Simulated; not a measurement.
**Molecular dynamics of Al4H11O12, charge -1**

Input file:

```yaml
accuracy: low
crystal:
  lattice:
    - [-3.298566, 2.31085, 4.841484]
    - [4.210913, -2.144366, 4.841484]
    - [2.569679, 4.455216, 0.0]
  atoms:
    - { symbol: Al, position: [0.08348824, 0.92244539, 0.21183874] }
    - { symbol: Al, position: [0.42497324, 0.58107584, 0.26160323] }
    - { symbol: H, position: [0.33520416, 0.31517175, 0.61477118] }
    - { symbol: H, position: [0.46009402, 0.94892655, 0.0691529] }
    - { symbol: H, position: [1.00345672, 0.24293901, 0.11049543] }
    - { symbol: H, position: [0.02083682, 0.58285607, 0.38994304] }
    - { symbol: H, position: [0.3157335, 0.33702999, 0.99836664] }
    - { symbol: O, position: [0.08647015, 0.15593219, -0.00798214] }
    - { symbol: O, position: [0.62831524, 0.1368452, 0.88652805] }
    - { symbol: O, position: [0.87816165, 0.38210251, 0.65285675] }
    - { symbol: O, position: [0.31666089, 0.47271118, 0.94763863] }
    - { symbol: O, position: [0.45493298, 0.36062267, 0.51174135] }
    - { symbol: O, position: [0.17225161, 0.08121547, 0.47192639] }
    - { symbol: Al, position: [0.60994794, 0.47866937, 0.73513545] }
    - { symbol: Al, position: [0.95216435, 0.09752521, 0.69955719] }
    - { symbol: H, position: [0.00212442, 0.73315477, 0.82973236] }
    - { symbol: H, position: [1.02878759, 0.43455355, 0.65434861] }
    - { symbol: H, position: [0.44093699, 0.84470469, 0.60878494] }
    - { symbol: H, position: [0.66661841, 0.23195364, 1.00729485] }
    - { symbol: H, position: [0.79075655, 0.6645099, 0.06893589] }
    - { symbol: H, position: [0.71915392, 0.89467221, 0.41885779] }
    - { symbol: O, position: [0.53619309, 0.72340885, 0.52050535] }
    - { symbol: O, position: [0.12951295, 0.67735514, 0.38569143] }
    - { symbol: O, position: [0.35246905, 0.83962992, 0.11103517] }
    - { symbol: O, position: [0.82415199, 1.00491511, 0.37697523] }
    - { symbol: O, position: [0.97615101, 0.84554756, 0.92641937] }
    - { symbol: O, position: [0.6658718, 0.57223012, 0.0520613] }
total_charge: -1
basis:
  ecutwfc: 420.0
kpoints:
  mp_grid: { grid: [2, 1, 2] }
hamiltonian:
  xc: pbesol
scf:
  occupations: { method: fermi_dirac, width: 0.05 }
  lower_state_search: "off"
md:
  timestep: 0.5
  n_steps: 400
  ensemble: nvt_langevin
  temperature: 1560.0
  initial_velocities: maxwell_boltzmann
  seed: 848544
  friction: 0.005
```

Run as:

```bash
$ dft run input.yaml --threads 1 --pin off --max-ram 3072MiB --backend cpu --events-out ev --progress --plain --runs-dir out
```

It goes on from the last frame of an earlier run, with new velocities.

Output, in part (step lines):

```
md step     0: t =     0.00 fs  T =  1502.2 K  F+E_penalty+E_count = -9008.60163286 eV  E_kin = 5.242786 eV  (10 SCF iters)
md step     1: t =     0.50 fs  T =  1587.9 K  F+E_penalty+E_count = -9008.67724947 eV  E_kin = 5.541841 eV  (8 SCF iters)
md step     2: t =     1.00 fs  T =  1588.3 K  F+E_penalty+E_count = -9008.69090258 eV  E_kin = 5.543303 eV  (8 SCF iters)
md step     3: t =     1.50 fs  T =  1582.9 K  F+E_penalty+E_count = -9008.66570104 eV  E_kin = 5.524181 eV  (8 SCF iters)
md step     4: t =     2.00 fs  T =  1571.1 K  F+E_penalty+E_count = -9008.63004503 eV  E_kin = 5.483082 eV  (8 SCF iters)
md step     5: t =     2.50 fs  T =  1550.7 K  F+E_penalty+E_count = -9008.59807012 eV  E_kin = 5.411974 eV  (6 SCF iters)
md step     6: t =     3.00 fs  T =  1542.0 K  F+E_penalty+E_count = -9008.55992017 eV  E_kin = 5.381682 eV  (6 SCF iters)
md step     7: t =     3.50 fs  T =  1556.7 K  F+E_penalty+E_count = -9008.51024682 eV  E_kin = 5.432860 eV  (6 SCF iters)
[... lines left out ...]
md step   400: t =   200.00 fs  T =  1203.1 K  F+E_penalty+E_count = -9007.44604525 eV  E_kin = 4.198995 eV  (8 SCF iters)
```

The steps, from the saved trajectory:

```tsv
time (fs)	T (K)	potential energy less start (eV)
0.0	1502	0.000
6.5	1558	0.023
13.0	1305	0.640
19.5	1601	-0.258
26.0	1407	0.122
32.5	1385	0.753
39.0	1242	0.848
45.5	1070	1.751
52.0	1602	0.615
58.5	1627	0.378
65.0	1506	0.450
71.5	1488	0.201
78.0	1448	0.376
84.5	1420	0.085
91.0	1614	-0.864
97.5	1379	-0.115
104.0	1447	-0.343
110.5	1622	-1.179
117.0	1263	0.155
123.5	1330	0.211
130.0	1480	0.081
136.5	1409	-0.152
143.0	1345	-0.070
149.5	1280	0.073
156.0	1479	-0.509
162.5	1476	-0.155
169.0	1609	-0.678
175.5	1591	-0.333
182.0	1064	1.371
188.5	1277	0.936
195.0	1519	0.085
```

The run went to its last step. A run of 0.2 ps of so small a system gives no equilibrium averages. Limits of this set-up: coarse k mesh, low accuracy level, charged cell in a uniform background, uncorrected.

Mean squared displacements from the first frame to the last, about the centre of mass: Al 0.16 Å², H 1.08 Å², O 0.14 Å².

Last frame:

```xyz
27
Lattice="-3.2986 2.3108 4.8415 4.2109 -2.1444 4.8415 2.5697 4.4552 0.0000" Properties=species:S:1:pos:R:3
Al 4.089 -0.458 5.504
Al 1.357 0.983 5.067
H 1.046 2.541 2.522
H 2.004 -1.128 6.795
H -2.881 2.405 7.270
H 3.599 0.611 3.508
H 3.807 3.071 4.370
O 0.352 -0.004 1.451
O 0.577 5.271 3.934
O 0.192 3.876 6.382
O 3.209 3.825 4.086
O 0.772 2.345 3.828
O 0.782 2.976 1.576
Al 1.383 3.806 5.019
Al -1.172 5.540 5.277
H 5.182 2.757 3.518
H 0.528 4.498 7.043
H 3.215 1.754 5.963
H 1.526 5.530 4.053
H -0.293 0.331 7.192
H 2.174 1.050 8.940
O 2.273 2.205 6.017
O 3.188 0.777 4.324
O 2.209 -0.598 5.973
O 2.283 2.014 9.238
O 2.630 4.767 9.035
O -0.437 0.752 6.141
```

Run time: 20 min on 1 thread of Arm Neoverse V1, on a shared host, peak memory 0.46 GiB.
